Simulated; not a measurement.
# Nb2O5: one candidate structure, part 3 of 4

Aim: relax Nb2O5 from this start, structure listed in a database for this formula (P2_1/m, No. 11), and see where it ends.

DFT r2SCAN, scalar-relativistic, plane waves, PAW.

## (5) Relaxing cell and atoms

Input file input.yaml:

```yaml
crystal:
  lattice:
    - [6.6752927623, 0.0, 0.0]
    - [0.0, 3.8027614281, 0.0]
    - [-0.0571674285, 0.0, 7.125740299]
  atoms:
    - { symbol: Nb, position: [0.1966884825, 0.75, 0.8993070236] }
    - { symbol: Nb, position: [0.7302354914, 0.75, 0.700785753] }
    - { symbol: Nb, position: [0.2697645086, 0.25, 0.299214247] }
    - { symbol: Nb, position: [0.8033115175, 0.25, 0.1006929764] }
    - { symbol: O, position: [0.1432121378, 0.25, 0.9686069156] }
    - { symbol: O, position: [0.4524551219, 0.75, 0.8247819506] }
    - { symbol: O, position: [0.7449047173, 0.25, 0.7979466737] }
    - { symbol: O, position: [0.0293222873, 0.75, 0.692077148] }
    - { symbol: O, position: [0.6723699514, 0.75, 0.4673733421] }
    - { symbol: O, position: [0.3276300486, 0.25, 0.5326266579] }
    - { symbol: O, position: [0.9706777127, 0.25, 0.307922852] }
    - { symbol: O, position: [0.2550952827, 0.75, 0.2020533263] }
    - { symbol: O, position: [0.5475448781, 0.25, 0.1752180494] }
    - { symbol: O, position: [0.8567878622, 0.75, 0.0313930844] }
basis:
  ecutwfc: 500
kpoints:
  mp_grid: { grid: [4, 6, 4] }
hamiltonian:
  xc: r2scan
scf:
  occupations: { method: gaussian, width: 0.02 }
output:
  forces: true
  stress: true
  eigenvalues: true
  write_density: true
  write_potential: true
  elf: true
  volumetric_format: npy
relax:
  adjacent_minimum: "off"
  f_tol: 0.01
  max_steps: 80
  cell: { stress_tol: 0.05 }
```

Run with:

```bash
$ dft run input.yaml --threads 1 --pin off --max-ram 3072MiB --backend cpu --events-out ev --progress --plain --runs-dir out
```

Output:

```text
Warning: RAYON_NUM_THREADS=1 ignored (pool sized by the plan → 1); use --threads N
Engine: dft, x86_64-unknown-linux-gnu
Pseudopotentials: kind: paw
Pseudopotential: Nb, paw, valence charge 13, recommended cutoff 500 eV (meta_gga), Nb.paw
Pseudopotential: O, paw, valence charge 6, recommended cutoff 500 eV (meta_gga), O.paw
Functional definition: r2SCAN
  parameter k0 = 0.174
  parameter k1 = 0.065
  parameter a1 = 4.9479
  exchange = r2scan_x(k0 = k0, k1 = k1, a1 = a1)
  correlation = r2scan_c
Crystal: 14 atoms, lattice volume = 180.884 Å³
Basis set: ecut = 500 eV, 4557 PW (Γ), exchange–correlation on 200×120×216 points (64 copies of the dense FFT grid, shifted against one another)
Bands: 70, of which v1, the nominal top of the filled ones, is band 56 counted from 1 (55 counted from 0)
Symmetry: 4 space group operations
Space group: P21/m (ITA 11), of the structure as read, at distance tolerance 5.7e-5 Å
k-points: 40 of 96
Non-local potential: Nb, projectors of the file, l = 0: 3, l = 1: 2, l = 2: 2, l = 3: 1
Non-local potential: O, projectors of the file, l = 0: 2, l = 1: 2, l = 2: 1
PAW form: soft (Blöchl's): semilocal exchange-correlation on the pseudo side does not see the compensation charge
PAW frozen core: Nb, regenerated for the run's functional (the file was generated under x = pbe(κ = 0.804, μ = 0.2195149727645171), c = pbe(β = 0.06672455060314922))
PAW frozen core: O, regenerated for the run's functional (the file was generated under x = pbe(κ = 0.804, μ = 0.2195149727645171), c = pbe(β = 0.06672455060314922))
PAW one-centre angular grid: Nb, 590 points (default); XC on 160 Gauss nodes
PAW one-centre angular grid: O, 302 points (default); XC on 160 Gauss nodes
Initial density: superposition of atomic densities (neutral atoms: chi_scale 0, normalization atom), corrected by the library's trained network
Initial wavefunctions: pseudopotential atomic-orbital guess
Functional: x = r2scan, c = r2scan; τ floored in thin density (d = 2e-4 eV/Å³)
SCF iter   1: F=—  HF=-23953.936278 eV  |F-HF|=—  |Δ(HF+E_count)|=         —  Δρ=1.63e-2  dr2=6.80e-1  dr2_τ=1.06e0  ethr=1.77e-3  ⟨swp⟩=6.0  Hψ=10011  notcnv=0  defer=87
preconditioner: auto → Resta (q_TF=auto, 2.519 Å⁻¹)  ε∞=5.4  [insulator: Δε(μ)=3.512 eV  Ē_g=11.801 eV  σ=0.020 eV  W_gap=1.00  n_scr=46 (ndim 8)  ℏωp=24.7 eV  f_vac=0.073  D(μ)=0.00/eV (n_scr^D=0)  ε∞_Penn≈5.4]
SCF iter   2: F=—  HF=-23953.941107 eV  |F-HF|=—  |Δ(HF+E_count)|=   4.83e-3  Δρ=8.54e-3  dr2=5.29e-2  dr2_τ=4.32e-2  ethr=6.07e-4  ⟨swp⟩=2.1  Hψ=4679  notcnv=0  defer=324
SCF iter   3: F=—  HF=-23953.936342 eV  |F-HF|=—  |Δ(HF+E_count)|=   4.77e-3  Δρ=3.51e-3  dr2=1.47e-2  dr2_τ=1.29e-3  ethr=4.72e-5  ⟨swp⟩=2.0  Hψ=4115  notcnv=0  defer=324
SCF iter   4: F=—  HF=-23953.935820 eV  |F-HF|=—  |Δ(HF+E_count)|=   5.22e-4  Δρ=1.65e-3  dr2=3.98e-3  dr2_τ=5.02e-4  ethr=1.31e-5  ⟨swp⟩=2.0  Hψ=3692  notcnv=0  defer=324
SCF iter   5: F=—  HF=-23953.935444 eV  |F-HF|=—  |Δ(HF+E_count)|=   3.76e-4  Δρ=3.95e-4  dr2=2.42e-4  dr2_τ=3.04e-5  ethr=3.56e-6  ⟨swp⟩=2.0  Hψ=3752  notcnv=0  defer=324
SCF iter   6: F=—  HF=-23953.935547 eV  |F-HF|=—  |Δ(HF+E_count)|=   1.02e-4  Δρ=1.82e-4  dr2=7.73e-5  dr2_τ=9.30e-6  ethr=2.16e-7  ⟨swp⟩=2.0  Hψ=4072  notcnv=0  defer=324
SCF iter   7: F=—  HF=-23953.935614 eV  |F-HF|=—  |Δ(HF+E_count)|=   6.70e-5  Δρ=5.74e-5  dr2=9.28e-6  dr2_τ=8.57e-7  ethr=6.90e-8  ⟨swp⟩=2.0  Hψ=3642  notcnv=0  defer=324
SCF iter   8: F=—  HF=-23953.935616 eV  |F-HF|=—  |Δ(HF+E_count)|=   2.16e-6  Δρ=2.51e-5  dr2=1.32e-6  dr2_τ=1.96e-7  ethr=8.28e-9  ⟨swp⟩=2.0  Hψ=3676  notcnv=0  defer=324
SCF iter   9: F=-23953.935616 eV  HF=-23953.935616 eV  |F-HF|=2.50e-8  |Δ(HF+E_count)|=   1.18e-7  Δρ=6.24e-6  dr2=9.71e-8  dr2_τ=7.24e-9  ethr=8.93e-11  ⟨swp⟩=13.1  Hψ=20879  notcnv=0
SCF 1 converged in 9 iterations: F = -23953.935616 eV  dr2 = 9.71e-8
relax step   1: F+E_penalty+E_count = -23953.93561596 eV  Δ(F+E_penalty+E_count) = +0.000e0 eV  max|allowed force component| = 1.318e-2 eV/Å  Δτ_max = 0.0000 Å  P = +0.042 GPa  Ω = 180.884 Å³  (9 SCF iters, dr2 threshold 1.00e-7 eV, accepted)
Crystal: 14 atoms, lattice volume = 180.982 Å³
Basis set: ecut = 500 eV, 4561 PW (Γ), exchange–correlation on 200×120×216 points (64 copies of the dense FFT grid, shifted against one another)
Initial density: handed on by an earlier stage of this run
Initial wavefunctions: those handed on with the density
iter 1 solved again at ethr=5.78e-8 eV; its pass at ethr=3.10e-3 eV (dr2=6.48e-5 eV) is discarded
SCF iter   1: F=—  HF=-23953.935330 eV  |F-HF|=—  |Δ(HF+E_count)|=         —  Δρ=2.50e-4  dr2=6.05e-5  dr2_τ=1.15e-3  ethr=5.78e-8  ⟨swp⟩=2.0  Hψ=10507  notcnv=0
preconditioner: auto → Resta (q_TF=auto, 2.519 Å⁻¹)  ε∞=5.6  [insulator: Δε(μ)=3.188 eV  Ē_g=11.559 eV  σ=0.020 eV  W_gap=1.00  n_scr=46 (ndim 8)  ℏωp=24.7 eV  f_vac=0.074  D(μ)=0.00/eV (n_scr^D=0)  ε∞_Penn≈5.6]
SCF iter   2: F=—  HF=-23953.935516 eV  |F-HF|=—  |Δ(HF+E_count)|=   1.86e-4  Δρ=1.30e-4  dr2=1.54e-5  dr2_τ=3.31e-6  ethr=5.40e-8  ⟨swp⟩=2.0  Hψ=4960  notcnv=0
SCF iter   3: F=—  HF=-23953.935584 eV  |F-HF|=—  |Δ(HF+E_count)|=   6.86e-5  Δρ=6.75e-5  dr2=4.95e-6  dr2_τ=6.03e-7  ethr=1.38e-8  ⟨swp⟩=2.0  Hψ=3913  notcnv=0
SCF iter   4: F=—  HF=-23953.935585 eV  |F-HF|=—  |Δ(HF+E_count)|=   7.16e-7  Δρ=1.70e-5  dr2=4.10e-7  dr2_τ=9.05e-8  ethr=4.42e-9  ⟨swp⟩=2.0  Hψ=4608  notcnv=0
SCF iter   5: F=—  HF=-23953.935585 eV  |F-HF|=—  |Δ(HF+E_count)|=   5.29e-8  Δρ=6.85e-6  dr2=5.66e-8  dr2_τ=7.20e-9  ethr=3.66e-10  ⟨swp⟩=2.0  Hψ=4394  notcnv=0
SCF iter   6: F=—  HF=-23953.935585 eV  |F-HF|=—  |Δ(HF+E_count)|=   3.11e-8  Δρ=3.22e-6  dr2=2.04e-8  dr2_τ=2.81e-9  ethr=1.71e-11  ⟨swp⟩=12.8  Hψ=19289  notcnv=0
SCF iter   7: F=-23953.935585 eV  HF=-23953.935585 eV  |F-HF|=1.25e-9  |Δ(HF+E_count)|=   1.36e-9  Δρ=1.08e-6  dr2=2.33e-9  dr2_τ=2.35e-10  ethr=1.71e-11  ⟨swp⟩=7.2  Hψ=14749  notcnv=0
SCF 2 converged in 7 iterations: F = -23953.935585 eV  dr2 = 2.33e-9
relax step   2: F+E_penalty+E_count = -23953.93558506 eV  Δ(F+E_penalty+E_count) = +3.089e-5 eV  max|allowed force component| = 4.843e-3 eV/Å  Δτ_max = 0.0025 Å  P = -0.011 GPa  Ω = 180.982 Å³  energy of the carried Pulay correction = -6.074e-5 eV  (7 SCF iters, dr2 threshold 1.91e-8 eV, accepted)
Initial wavefunctions: pseudopotential atomic-orbital guess (no wavefunctions were taken with the density)
iter 1 solved again at ethr=8.76e-8 eV; its pass at ethr=3.10e-3 eV (dr2=9.81e-5 eV) is discarded
SCF iter   1: F=—  HF=-23953.935581 eV  |F-HF|=—  |Δ(HF+E_count)|=         —  Δρ=2.20e-5  dr2=1.95e-8  dr2_τ=9.31e-9  ethr=8.76e-8  ⟨swp⟩=3.6  Hψ=18653  notcnv=0
eigensolver tolerance schedule: the retry pair's looser diagonalisation over-reported the residual by 5029.22 of it (diagonalisation noise at 0.17 of the residual, at the tolerance the schedule requests for it); recorded, not acted on — ethr = c·dr2/N_el stays at c = 1.0e-1
preconditioner: auto → Resta (q_TF=auto, 2.519 Å⁻¹)  ε∞=5.6  [insulator: Δε(μ)=3.190 eV  Ē_g=11.560 eV  σ=0.020 eV  W_gap=1.00  n_scr=46 (ndim 8)  ℏωp=24.7 eV  f_vac=0.074  D(μ)=0.00/eV (n_scr^D=0)  ε∞_Penn≈5.6]
SCF iter   2: F=—  HF=-23953.935654 eV  |F-HF|=—  |Δ(HF+E_count)|=   7.31e-5  Δρ=1.11e-5  dr2=5.78e-9  dr2_τ=1.19e-7  ethr=1.74e-11  ⟨swp⟩=2.9  Hψ=5680  notcnv=0
SCF iter   3: F=—  HF=-23953.935655 eV  |F-HF|=—  |Δ(HF+E_count)|=   2.03e-7  Δρ=2.92e-6  dr2=2.96e-9  dr2_τ=7.36e-9  ethr=5.16e-12  ⟨swp⟩=2.0  Hψ=4264  notcnv=0
SCF iter   4: F=-23953.935655 eV  HF=-23953.935655 eV  |F-HF|=9.46e-11  |Δ(HF+E_count)|=   1.27e-8  Δρ=2.80e-7  dr2=8.45e-11  dr2_τ=8.61e-11  ethr=1.00e-12  ⟨swp⟩=5.2  Hψ=14603  notcnv=0
SCF 3 converged in 4 iterations: F = -23953.935655 eV  dr2 = 8.45e-11
relax step   3: F+E_penalty+E_count = -23953.93565462 eV  Δ(F+E_penalty+E_count) = -6.956e-5 eV  max|allowed force component| = 4.830e-3 eV/Å  Δτ_max = 0.0000 Å  P = -0.011 GPa  Ω = 180.982 Å³  stress off target by 2.32e-2 GPa  SCF on the basis re-selected at this cell (its energy is not comparable with the rows above)  (4 SCF iters)
basis re-selected at this cell: Δ(F+E_penalty+E_count) = -6.956e-5 eV, ΔP = -0.000 GPa vs the last step (what re-selecting the basis moved, of the pressure what is left beyond the Pulay correction that the steps carried, after the strain that the cell walked since its last selection, with what the two solves' SCF thresholds leave and, on support functions, any second-order correction that the steps lacked; it is no measure of the basis error at this ecutwfc). This SCF's stress stands 2.32e-2 GPa from its target on what of the cell is left free (relax.cell.stress_tol is 5.00e-2 GPa) and its largest allowed force component is 4.83e-3 eV/Å (relax.f_tol is 1.00e-2 eV/Å): within both
SCF converged after 4 iterations
Free energy (F): -23953.935655 eV
Harris-Foulkes:  -23953.935655 eV  (|F-HF|=9.46e-11)
Internal energy: -23953.935655 eV  (E = F + TS)
E sigma→0 (E₀):  -23953.935655 eV
Fermi energy:    8.191252 eV
--- Per-component energies (eV) ---
  E_band       = -938.894655
  E_kinetic    = 3330.417518
  E_local      = -8445.990838  (includes V_loc(G=0)·N_el)
  E_nonlocal   = 933.069372
  E_hartree    = 2955.278734
  E_xc         = -1411.495026
  E_vxc        = -2002.004433  (∫ρ·V_xc dr)
  E_paw        = -13953.834017  (= ΣΔE_a)
  E_vpaw       = -792.921214  (= ΣTr[D̂ρ^β])
  E_aug_tail   = 0.010346  (compensation charges beyond the density's cutoff)
  E_vtau       = 127.967118  (kinetic-family band-sum trace: ∫τ·v_τ [+ j·A + Jᵃ·Aᵃ] dr)
  E_ewald      = -7360.302612
  E_core_change = -1.089132  (= ΣΔE_core)
  E_smearing   = -0.000000  (= −TS)
  E_closure    = -0.000000  (closes the sum)
  Σ components = -23953.935655   (vs F -23953.935655, Δ=0.00e0)
--- Forces (eV/Å), atoms counted from 1 ---
  atom   1  Nb    -0.00397738     0.00000000     0.00104704
  atom   2  Nb     0.00032368    -0.00000000    -0.00289650
  atom   3  Nb    -0.00032368     0.00000000     0.00289650
  atom   4  Nb     0.00397738    -0.00000000    -0.00104704
  atom   5  O      0.00169028    -0.00000000    -0.00081660
  atom   6  O      0.00482969    -0.00000000    -0.00406808
  atom   7  O     -0.00029393     0.00000000     0.00089805
  atom   8  O     -0.00156579     0.00000000     0.00376131
  atom   9  O     -0.00247553     0.00000000     0.00294460
  atom  10  O      0.00247553    -0.00000000    -0.00294460
  atom  11  O      0.00156579    -0.00000000    -0.00376131
  atom  12  O      0.00029393    -0.00000000    -0.00089805
  atom  13  O     -0.00482969     0.00000000     0.00406808
  atom  14  O     -0.00169028     0.00000000     0.00081660
  max |Σ_I F_I| component: 9.76e-19 eV/Å
--- Stress (GPa, compression-positive) ---
        0.005276       0.000000      -0.001055
        0.000000      -0.016402      -0.000000
       -0.001054      -0.000000      -0.023171
  P = ⅓ Tr σ = -0.0114 GPa (-0.114 kbar)
--- Band table (eV; the first three rows and the last of 40) ---
  k-point 0: bands = ["-49.5250", "-49.5161", "-48.9675", "-48.9673", "-25.2676", "-25.1870", "-25.0235", "-25.0077", "-24.8681", "-24.8350", "-24.8202", "-24.7731", "-24.3570", "-24.3537", "-24.2815", "-24.2810", "-11.9713", "-11.4919", "-11.1180", "-11.0994", "-10.6551", "-10.5951", "-10.0553", "-9.9895", "-9.1957", "-9.0273", "1.4706", "2.0122", "2.0314", "2.0920", "2.4526", "2.5514", "3.2218", "3.3757", "3.5726", "3.7741", "3.9129", "4.0183", "4.2157", "4.2732", "4.5616", "4.5686", "4.7172", "4.9402", "5.0149", "5.0325", "5.3894", "5.4396", "5.6872", "5.7615", "5.9391", "5.9989", "6.3317", "6.3495", "6.3781", "6.4062", "9.7863", "9.8004", "11.6587", "11.6913", "11.7573", "12.1257", "12.5715", "12.6549", "12.6645", "12.7448", "13.4416", "13.6707", "13.9860", "14.1028"]
  k-point 1: bands = ["-49.5250", "-49.5161", "-48.9676", "-48.9672", "-25.2674", "-25.1873", "-25.0215", "-25.0057", "-24.8681", "-24.8350", "-24.8196", "-24.7781", "-24.3585", "-24.3524", "-24.2820", "-24.2806", "-11.9557", "-11.4912", "-11.1081", "-11.0973", "-10.6861", "-10.5946", "-10.0462", "-9.9985", "-9.1940", "-9.0333", "1.4921", "1.9086", "2.1083", "2.1662", "2.4394", "2.5778", "3.2337", "3.3452", "3.4782", "3.7107", "3.8185", "4.1412", "4.2517", "4.4058", "4.5646", "4.6388", "4.6704", "4.9409", "4.9994", "5.2165", "5.2971", "5.5246", "5.6170", "5.6482", "5.8528", "5.9662", "6.2829", "6.3187", "6.3891", "6.4162", "9.7886", "9.8261", "11.6070", "11.6835", "11.7609", "12.1524", "12.6006", "12.6058", "12.6823", "12.7552", "13.4833", "13.7774", "13.9567", "14.0894"]
  k-point 2: bands = ["-49.5250", "-49.5161", "-48.9676", "-48.9672", "-25.2671", "-25.1876", "-25.0193", "-25.0037", "-24.8680", "-24.8350", "-24.8184", "-24.7836", "-24.3595", "-24.3516", "-24.2823", "-24.2804", "-11.9395", "-11.4909", "-11.1005", "-11.0912", "-10.7166", "-10.5965", "-10.0265", "-10.0181", "-9.1923", "-9.0393", "1.5146", "1.8620", "2.1252", "2.2531", "2.4199", "2.6067", "3.2443", "3.3114", "3.4058", "3.6486", "3.7854", "4.0743", "4.5029", "4.5149", "4.5425", "4.6209", "4.8313", "4.8851", "4.9486", "5.1354", "5.4199", "5.5406", "5.5431", "5.6114", "5.8153", "5.8347", "6.2365", "6.3141", "6.4006", "6.4040", "9.7957", "9.8470", "11.5718", "11.6766", "11.7639", "12.1473", "12.5596", "12.6312", "12.7060", "12.7656", "13.5815", "13.8621", "13.9271", "14.0747"]
  k-point 39: bands = ["-49.5154", "-49.5154", "-48.9627", "-48.9627", "-25.2183", "-25.2183", "-25.0568", "-25.0568", "-24.9932", "-24.9932", "-24.7945", "-24.7945", "-24.4602", "-24.4602", "-24.3609", "-24.3609", "-10.8505", "-10.8505", "-10.5899", "-10.5899", "-10.4114", "-10.4114", "-10.1058", "-10.1058", "-9.1193", "-9.1193", "1.7780", "1.7780", "2.0610", "2.0610", "2.2430", "2.2430", "2.8287", "2.8287", "3.1424", "3.1424", "3.4152", "3.4152", "3.6666", "3.6666", "4.3625", "4.3625", "4.8585", "4.8585", "5.1181", "5.1181", "5.3742", "5.3742", "5.5552", "5.5552", "5.6841", "5.6841", "6.0067", "6.0067", "6.5595", "6.5595", "10.7306", "10.7306", "11.2802", "11.2802", "12.0189", "12.0189", "12.1225", "12.1225", "12.1893", "12.1893", "12.8795", "12.8795", "13.7840", "13.7840"]
--- Relaxed structure (2 steps of the walk, 2 accepted, 1 SCFs on fresh bases) ---
  F+E_penalty+E_count = -23953.93565462 eV   max|allowed force component| = 4.830e-3 eV/Å   (the final SCF, on the basis selected at the relaxed cell)
  cell:  # Å, volume = 180.9820 Å³
    - [6.677068438890175, -4.1114499574467325e-19, 0.0018516324496309548]
    - [-2.342198892016051e-19, 3.8031925935251403, -1.3839397539739016e-19]
    - [-0.055206055183955015, -2.5580615488277386e-19, 7.1268923475038095]
  atoms:
    - { symbol: Nb, position: [0.1967005637922718, 0.7500000000000001, 0.8992682952927586] }
    - { symbol: Nb, position: [0.7303847994206909, 0.7500000000000001, 0.7008806043389927] }
    - { symbol: Nb, position: [0.26961520057930893, 0.25000000000000006, 0.29911939566100737] }
    - { symbol: Nb, position: [0.8032994362077281, 0.25000000000000006, 0.10073170470724167] }
    - { symbol: O, position: [0.14322077932291052, 0.25000000000000006, 0.9684396440913964] }
    - { symbol: O, position: [0.45251927079600446, 0.7500000000000001, 0.8248483187091102] }
    - { symbol: O, position: [0.7450734526128945, 0.25000000000000006, 0.7980377834900498] }
    - { symbol: O, position: [0.029408767555629472, 0.7500000000000001, 0.6921669441128753] }
    - { symbol: O, position: [0.6727179951863379, 0.7500000000000001, 0.46749795900691443] }
    - { symbol: O, position: [0.3272820048136621, 0.25000000000000006, 0.5325020409930856] }
    - { symbol: O, position: [0.9705912324443707, 0.25000000000000006, 0.30783305588712473] }
    - { symbol: O, position: [0.2549265473871056, 0.7500000000000001, 0.20196221650995047] }
    - { symbol: O, position: [0.5474807292039955, 0.25000000000000006, 0.17515168129088984] }
    - { symbol: O, position: [0.8567792206770897, 0.7500000000000001, 0.031560355908603815] }
```

Wall time 4.8 min (1 thread of AMD EPYC 7R43 (Zen 3), shared host); peak memory 1.1 GiB.

The steps of the relaxation:

```csv
step,energy from step 1 (eV/cell),largest force component (eV/Å),pressure (GPa),volume (Å³)
1,0.0000,0.0132,0.04,180.88
2,0.0000,0.0048,-0.01,180.98
3,0.0000,0.0048,-0.01,180.98
```

Step 1 is the start. Step 3 repeats the geometry before it on a plane-wave basis chosen anew for that cell, so its energy need not be comparable with the rows above.

|  | before | after | change |
| --- | --- | --- | --- |
| a (Å) | 6.675 | 6.677 | 0.0 % |
| b (Å) | 3.803 | 3.803 | 0.0 % |
| c (Å) | 7.126 | 7.127 | 0.0 % |
| β (°) | 90.46 | 90.43 | 0.0 % |
| volume (Å³/atom) | 12.92 | 12.93 | +0.1 % |
| shortest distance (Å) | 1.705 | 1.705 | 0.0 % |
| space group (0.01 Å) | P2_1/m | P2_1/m | same |

The run keeps the 4 symmetry operations of the start, so it could not have lowered the symmetry.

Density in a lattice plane of the grid's cell (edges 6.68 and 7.13 Å, at 0.250 of the third edge), which holds Nb and O.

Ten even steps from '0' (0.01 e/Å³) to '9' (7.09 e/Å³):
```
0269830000000000000000
0124310000000000110000
0000000000000003652000
0000000000000015994100
0000000000000013662000
0000000000000001110000
0000000000000000000000
0000002431000000000000
0000016983000000000000
0000015972000000000000
0000012321000000000000
1100123210000000000011
7311366530000000000147
9411476741000000000169
5201367631123210000135
1000123210269731123211
0000000000269732466520
0000000000123212566630
0013210000000001466520
0159720000000000122100
```
Columns run along the first of these edges and rows up along the second, over one cell in 22 and 20 even steps from the bottom left corner. Atoms in the plane (fractional): Nb at (0.27, 0.30), Nb at (0.80, 0.10), O at (0.14, 0.97), O at (0.75, 0.80), O at (0.33, 0.53), O at (0.97, 0.31), O at (0.55, 0.18).

ELF in the same plane.

Ten even steps from ' ' (0.00) to '@' (0.86):
```
##@@%%==**@@%%==            ..::::::::..  ..
==%%@@@@@@@@##--          ::**%%%%%%##==..  
..++##%%%%##==..        ..++%%@@%%%%@@%%--  
  ..::====::            ..**@@%%====@@%%==  
                        ..**@@@@##%%@@%%==  
          ..--====::      --##%%@@@@%%**::  
        ::**%%@@@@##==      --++****++--    
      ..++%%@@@@@@@@##::      ........      
      --##@@%%++##@@%%==                    
..    ::##@@%%++##@@%%==                  ..
##==....::++####%%%%**::              --**##
@@%%==..--++++++==--::              ==##@@@@
%%@@**--%%%%**####::  ..::::..    ..**@@@@%%
++@@**==%%++..**@@--::**%%##**--  ..++@@%%==
%%@@++--%%%%##%%##::**@@@@@@@@++......++@@%%
%%**::..++@@@@##----@@%%++##%%====####====##
::..    ..::--::..**@@%%++####==########++::
  ::==**++--..  ..++%%@@@@@@++==##==::##%%--
::##@@@@@@%%++..  ..++%%%%##::==@@%%##@@%%::
++@@%%**##@@%%--    ..::--..  ..**%%%%##--..
```
Columns run along the first of these edges and rows up along the second, over one cell in 22 and 20 even steps from the bottom left corner. Atoms in the plane (fractional): Nb at (0.27, 0.30), Nb at (0.80, 0.10), O at (0.14, 0.97), O at (0.75, 0.80), O at (0.33, 0.53), O at (0.97, 0.31), O at (0.55, 0.18).

Both are smooth fields of the valence electrons: close to the nuclei they are not physical.

Outside the cores ELF peaks at 0.88 beside O, off the lines to its neighbours, 0.6 Å from O; 0.84 in the shell around O, 0.6 Å from O.

[end of part 3 of 4]
